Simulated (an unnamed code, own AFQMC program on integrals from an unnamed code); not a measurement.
**SiGeH₃+ (triplet): quantum Monte Carlo beside coupled cluster, cc-pVDZ**

Aim: compute SiGeH₃+ (triplet) with auxiliary-field quantum Monte Carlo on the same integrals as coupled cluster, and set the energies side by side.

Method: cc-pVDZ, frozen cores; program: unnamed code, Gaussian basis, and an in-house AFQMC program on its integrals; all values are calculated.

Plan: PBE (unrestricted); r2SCAN (unrestricted); PBE0 (unrestricted); B3LYP (unrestricted); wB97M-V (unrestricted); B2PLYP (unrestricted); CCSD(T) on UHF; CCSDT(Q) on UHF; Phaseless AFQMC, CISD trial on UHF; Phaseless AFQMC, single-determinant trial on UHF; Free-projection AFQMC, CISD trial on UHF.

## Step 1: The geometry

The geometry is a PBE0/def2-TZVP stationary point (not a proven minimum) of the parent state, kept for this charge and spin. No spin-orbit coupling is included. The filled d shell of Ge may be among the frozen orbitals whatever the setting's name suggests; the logs give the count.

5 atoms, charge 1, spin multiplicity 3.

Atoms are counted from 1 here; the program's logs count them from 0.

Bond lengths: Si1–Ge2 2.440 Å, Si1–H3 1.499 Å, Si1–H4 1.492 Å, Si1–H5 1.492 Å. Angles: Ge2–Si1–H3 101.6°, Ge2–Si1–H4 116.0°, Ge2–Si1–H5 116.0°, H3–Si1–H4 107.3°, H3–Si1–H5 107.3°, H4–Si1–H5 107.7°.

## Step 2: PBE (unrestricted)

Input file in.yaml:

```yaml
crystal:
  periodic: [false, false, false]
  atoms:
    - {symbol: Si, position_ang: [-0.005941, 0.000000, 1.692878]}
    - {symbol: Ge, position_ang: [-0.001466, 0.000000, -0.747359]}
    - {symbol: H, position_ang: [1.461722, -0.000031, 1.996378]}
    - {symbol: H, position_ang: [-0.595235, 1.204279, 2.346671]}
    - {symbol: H, position_ang: [-0.595286, -1.204254, 2.346671]}
basis:
  gaussian: {orbitals: cc-pVDZ}
total_charge: 1
magnetization: {spin_polarized: true, initial_magnetization: 2}
hamiltonian: {xc: {name: PBE}}
output: {orbitals: {seedname: orbitals}}
```

Command:

```bash
$ dft run in.yaml --threads 1 --pin off --events-out ev --progress --plain --max-ram 1382MiB
```

Standard output:

```text
Functional definition: PBE
  name "PBE"
  cite "Perdew, Burke & Ernzerhof, Phys. Rev. Lett. 77, 3865 (1996) doi:10.1103/PhysRevLett.77.3865"
  parent pbe
  parameter kappa = 0.804
  parameter beta = 0.06672455060314922
  exchange = pbe_x(kappa = kappa, mu = beta*pi^2/3)
  correlation = pbe_c(beta = beta)
787 factors; their error is unknown
mean field evaluation 1: about -64416.4868 eV, gradient 1.9e1 eV
mean field evaluation 2: about -64365.8580 eV, gradient 5.8e1 eV
mean field evaluation 4: about -64420.1972 eV, gradient 4.4e0 eV
mean field evaluation 8: about -64420.3698 eV, gradient 5.6e-2 eV
mean field evaluation 16: about -64420.3601 eV, gradient 9.0e-5 eV
mean field evaluation 32: about -64416.0407 eV, gradient 1.1e1 eV
mean field evaluation 64: about -64417.1487 eV, gradient 2.9e-1 eV
mean field -64420.36010319 eV, -2367.4045681037 hartree, gradient 3.6e-6 eV, S^2 2.002786; 8 other end points of the search recorded, 0 dependent functions left out
reference -64420.36013737 eV, -2367.4045693601 hartree; 25, 23 occupied and 35, 37 virtual orbitals, 787 factors
Total energy: -64420.36013737 eV, -2367.4045693601 hartree
```

Wall time 9 s (1 thread of Arm Neoverse V2, shared host).

From the report: ⟨S²⟩ of the determinant 2.003 (pure triplet: 2.00).

## Step 3: r2SCAN (unrestricted)

Changes to in.yaml since step 2:

```diff
@@ -12,3 +12,2 @@
 magnetization: {spin_polarized: true, initial_magnetization: 2}
-hamiltonian: {xc: {name: PBE}}
-output: {orbitals: {seedname: orbitals}}
+hamiltonian: {xc: {name: r2SCAN}}
```

Launched as before.

Standard output, shortened:

```text
Functional definition: r2SCAN
  name "r2SCAN"
  cite "Furness, Kaplan, Ning, Perdew & Sun, J. Phys. Chem. Lett. 11, 8208 (2020) doi:10.1021/acs.jpclett.0c02405"
  cite "Furness, Kaplan, Ning, Perdew & Sun, J. Phys. Chem. Lett. 11, 9248 (2020) doi:10.1021/acs.jpclett.0c03077"
  parent r2scan
[...]
787 factors; their error is unknown
[...]
mean field -64431.93178289 eV, -2367.8298194894 hartree, gradient 5.1e-6 eV, S^2 2.006215; 4 other end points of the search recorded, 0 dependent functions left out
reference -64431.93179442 eV, -2367.8298199131 hartree; 25, 23 occupied and 35, 37 virtual orbitals, 787 factors
Total energy: -64431.93179442 eV, -2367.8298199131 hartree
```

Run time: 16 s. Hardware: 1 thread of Arm Neoverse V2, shared host.

From the report: ⟨S²⟩ of the determinant 2.006 (pure triplet: 2.00).

## Step 4: PBE0 (unrestricted)

Changes to in.yaml since step 3:

```diff
@@ -12,2 +12,3 @@
 magnetization: {spin_polarized: true, initial_magnetization: 2}
-hamiltonian: {xc: {name: r2SCAN}}
+hamiltonian: {xc: {name: PBE0}}
+output: {orbitals: {seedname: orbitals}}
```

Launched as before.

Standard output, shortened:

```text
Functional definition: PBE0
  name "PBE0"
  cite "Adamo & Barone, J. Chem. Phys. 110, 6158 (1999) doi:10.1063/1.478522"
  cite "Perdew, Burke & Ernzerhof, Phys. Rev. Lett. 77, 3865 (1996) doi:10.1103/PhysRevLett.77.3865"
  parent pbe
[...]
640 factors; integrals over basis functions are off by at most 1.2e-3 eV
[...]
mean field -64422.64765076 eV, -2367.4886339264 hartree, gradient 5.0e-6 eV, S^2 2.004235; 1 other end points of the search recorded, 0 dependent functions left out
reference -64422.64767650 eV, -2367.4886348722 hartree; 25, 23 occupied and 35, 37 virtual orbitals, 640 factors
Total energy: -64422.64767650 eV, -2367.4886348722 hartree
```

Wall time 4.4 s (1 thread of Arm Neoverse V2, shared host).

From the report: ⟨S²⟩ of the determinant 2.004 (pure triplet: 2.00).

## Step 5: B3LYP (unrestricted)

Changes to in.yaml since step 4:

```diff
@@ -12,3 +12,2 @@
 magnetization: {spin_polarized: true, initial_magnetization: 2}
-hamiltonian: {xc: {name: PBE0}}
-output: {orbitals: {seedname: orbitals}}
+hamiltonian: {xc: {name: B3LYP}}
```

Same command.

Standard output, shortened:

```text
Functional definition: B3LYP
  name "B3LYP"
  cite "Stephens, Devlin, Chabalowski & Frisch, J. Phys. Chem. 98, 11623 (1994) doi:10.1021/j100096a001"
  cite "Becke, Phys. Rev. A 38, 3098 (1988) doi:10.1103/PhysRevA.38.3098"
  cite "Lee, Yang & Parr, Phys. Rev. B 37, 785 (1988) doi:10.1103/PhysRevB.37.785"
  cite "Vosko, Wilk & Nusair, Can. J. Phys. 58, 1200 (1980) doi:10.1139/p80-159"
[...]
640 factors; integrals over basis functions are off by at most 1.2e-3 eV
[...]
mean field -64435.04320674 eV, -2367.9441622068 hartree, gradient 3.9e-6 eV, S^2 2.002916; 4 other end points of the search recorded, 0 dependent functions left out
reference -64435.04342523 eV, -2367.9441702361 hartree; 25, 23 occupied and 35, 37 virtual orbitals, 640 factors
Total energy: -64435.04342523 eV, -2367.9441702361 hartree
```

It took 7.5 s on 1 thread of Arm Neoverse V2, shared host.

From the report: ⟨S²⟩ of the determinant 2.003 (pure triplet: 2.00).

## Step 6: wB97M-V (unrestricted)

Changes to in.yaml since step 5:

```diff
@@ -12,2 +12,3 @@
 magnetization: {spin_polarized: true, initial_magnetization: 2}
-hamiltonian: {xc: {name: B3LYP}}
+hamiltonian: {xc: {name: wB97M-V}}
+output: {orbitals: {seedname: orbitals}}
```

Same command.

Standard output, shortened:

```text
Functional definition: wB97M-V
  name "wB97M-V"
  cite "Mardirossian & Head-Gordon, J. Chem. Phys. 144, 214110 (2016) doi:10.1063/1.4952647"
  cite "Becke, J. Chem. Phys. 107, 8554 (1997) doi:10.1063/1.475007"
  cite "Vydrov & Van Voorhis, J. Chem. Phys. 133, 244103 (2010) doi:10.1063/1.3521275"
  # Of w^i u^j: cxij and so on, Table III.
[...]
  gx(w, u) = 1 - cx + cx01*u + cx10*w
  gss(w, u) = css00 + css04*u^4 + css10*w + css20*w^2 + css43*w^4*u^3
  gos(w, u) = cos00 + cos10*w + (cos20 + cos21*u)*w^2 + (cos60 + cos61*u)*w^6
[...]
      + integral(e_c_pw_mod_opposite_spin*gos(b97_w_opposite, b97_u_opposite)) + vv10(b, c)
640 factors; integrals over basis functions are off by at most 1.2e-3 eV
204 factors; integrals over basis functions are off by at most 7.3e-6 eV
[...]
mean field -64429.17264385 eV, -2367.7284229999 hartree, gradient 4.7e-6 eV, S^2 2.003758; 1 other end points of the search recorded, 0 dependent functions left out
reference -64429.17268080 eV, -2367.7284243577 hartree; 25, 23 occupied and 35, 37 virtual orbitals, 640 factors
Total energy: -64429.17268080 eV, -2367.7284243577 hartree
```

It took 18 s on 1 thread of Arm Neoverse V2, shared host; peak memory 0.27 GiB.

From the report: ⟨S²⟩ of the determinant 2.004 (pure triplet: 2.00).

## Step 7: B2PLYP (unrestricted)

Changes to in.yaml since step 6:

```diff
@@ -12,3 +12,3 @@
 magnetization: {spin_polarized: true, initial_magnetization: 2}
-hamiltonian: {xc: {name: wB97M-V}}
-output: {orbitals: {seedname: orbitals}}
+hamiltonian: {xc: {name: B2PLYP}}
+correlation: {electrons: outside_noble_gas}
```

Same command.

Standard output, shortened:

```text
Functional definition: B2PLYP
  name "B2PLYP"
  cite "Grimme, J. Chem. Phys. 124, 034108 (2006) doi:10.1063/1.2148954"
  cite "Becke, Phys. Rev. A 38, 3098 (1988) doi:10.1103/PhysRevA.38.3098"
  cite "Lee, Yang & Parr, Phys. Rev. B 37, 785 (1988) doi:10.1103/PhysRevB.37.785"
[...]
640 factors; integrals over basis functions are off by at most 1.2e-3 eV
[...]
mean field -64416.99954012 eV, -2367.2810696890 hartree, gradient 3.8e-6 eV, S^2 2.006772; 2 other end points of the search recorded, 0 dependent functions left out
19 core orbitals not correlated: weight in the atoms' cores, before any rotation towards them, 1.000 or more for the frozen orbitals, at most 0.000 for the correlated occupied ones
reference -64416.99967974 eV, -2367.2810748199 hartree; 6, 4 occupied and 35, 37 virtual orbitals, 640 factors
second order -4.76360119 eV of doubles, -0.00000000 eV of singles
Total energy: -64418.28585206 eV, -2367.3283407809 hartree
```

Wall time 4.5 s (1 thread of Arm Neoverse V2, shared host).

From the report: ⟨S²⟩ of the determinant 2.007 (pure triplet: 2.00).

## Step 8: CCSD(T) on UHF

Changes to in.yaml since step 7:

```diff
@@ -12,3 +12,2 @@
 magnetization: {spin_polarized: true, initial_magnetization: 2}
-hamiltonian: {xc: {name: B2PLYP}}
-correlation: {electrons: outside_noble_gas}
+correlation: {method: ccsd_t, electrons: outside_noble_gas, hamiltonian_folder: ham}
```

The command is unchanged.

Standard output, shortened:

```text
Functional definition: HF
  name "HF"
  cite "Fock, Z. Phys. 61, 126 (1930) doi:10.1007/BF01340294"
  parent pbe
[...]
640 factors; integrals over basis functions are off by at most 1.2e-3 eV
[...]
mean field -64373.33462390 eV, -2365.6764136149 hartree, gradient 2.1e-6 eV, S^2 2.014998; 8 other end points of the search recorded, 0 dependent functions left out
determinant -64373.33462390 eV, -2365.6764136149 hartree, with singles and doubles -64378.12728428 eV, -2365.8525406352 hartree
determinant -64373.25622495 eV, -2365.6735325069 hartree, with singles and doubles -64378.04317169 eV, -2365.8494495545 hartree
determinant -64370.81609022 eV, -2365.5838592091 hartree, with singles and doubles -64375.54028270 eV, -2365.7574700807 hartree
determinant -64373.33462390 eV, -2365.6764136149 hartree, with singles and doubles -64378.12748204 eV, -2365.8525479028 hartree
determinant -64373.25622495 eV, -2365.6735325069 hartree, with singles and doubles -64378.04339017 eV, -2365.8494575835 hartree
19 core orbitals not correlated: weight in the atoms' cores, before any rotation towards them, 1.000 or more for the frozen orbitals, at most 0.000 for the correlated occupied ones
reference -64373.33462390 eV, -2365.6764136149 hartree; 6, 4 occupied and 35, 37 virtual orbitals, 640 factors
second order -3.71698915 eV of doubles, -0.00000000 eV of singles
cycle   1  -4.79285488 eV  change    3.3e-6 eV  update   4.2e-6
perturbative correction -0.11810270 eV, -0.0043401943 hartree
Total energy: -64378.24558148 eV, -2365.8568879773 hartree
```

Run time: 8 s. Hardware: 1 thread of Arm Neoverse V2, shared host.

From the report: ⟨S²⟩ of the determinant 2.015 (pure triplet: 2.00); correlation -4.9110 eV; T1 0.018; largest double amplitude 0.06.

This run also writes the integrals to the folder ham.

[end of part 1 of 2]
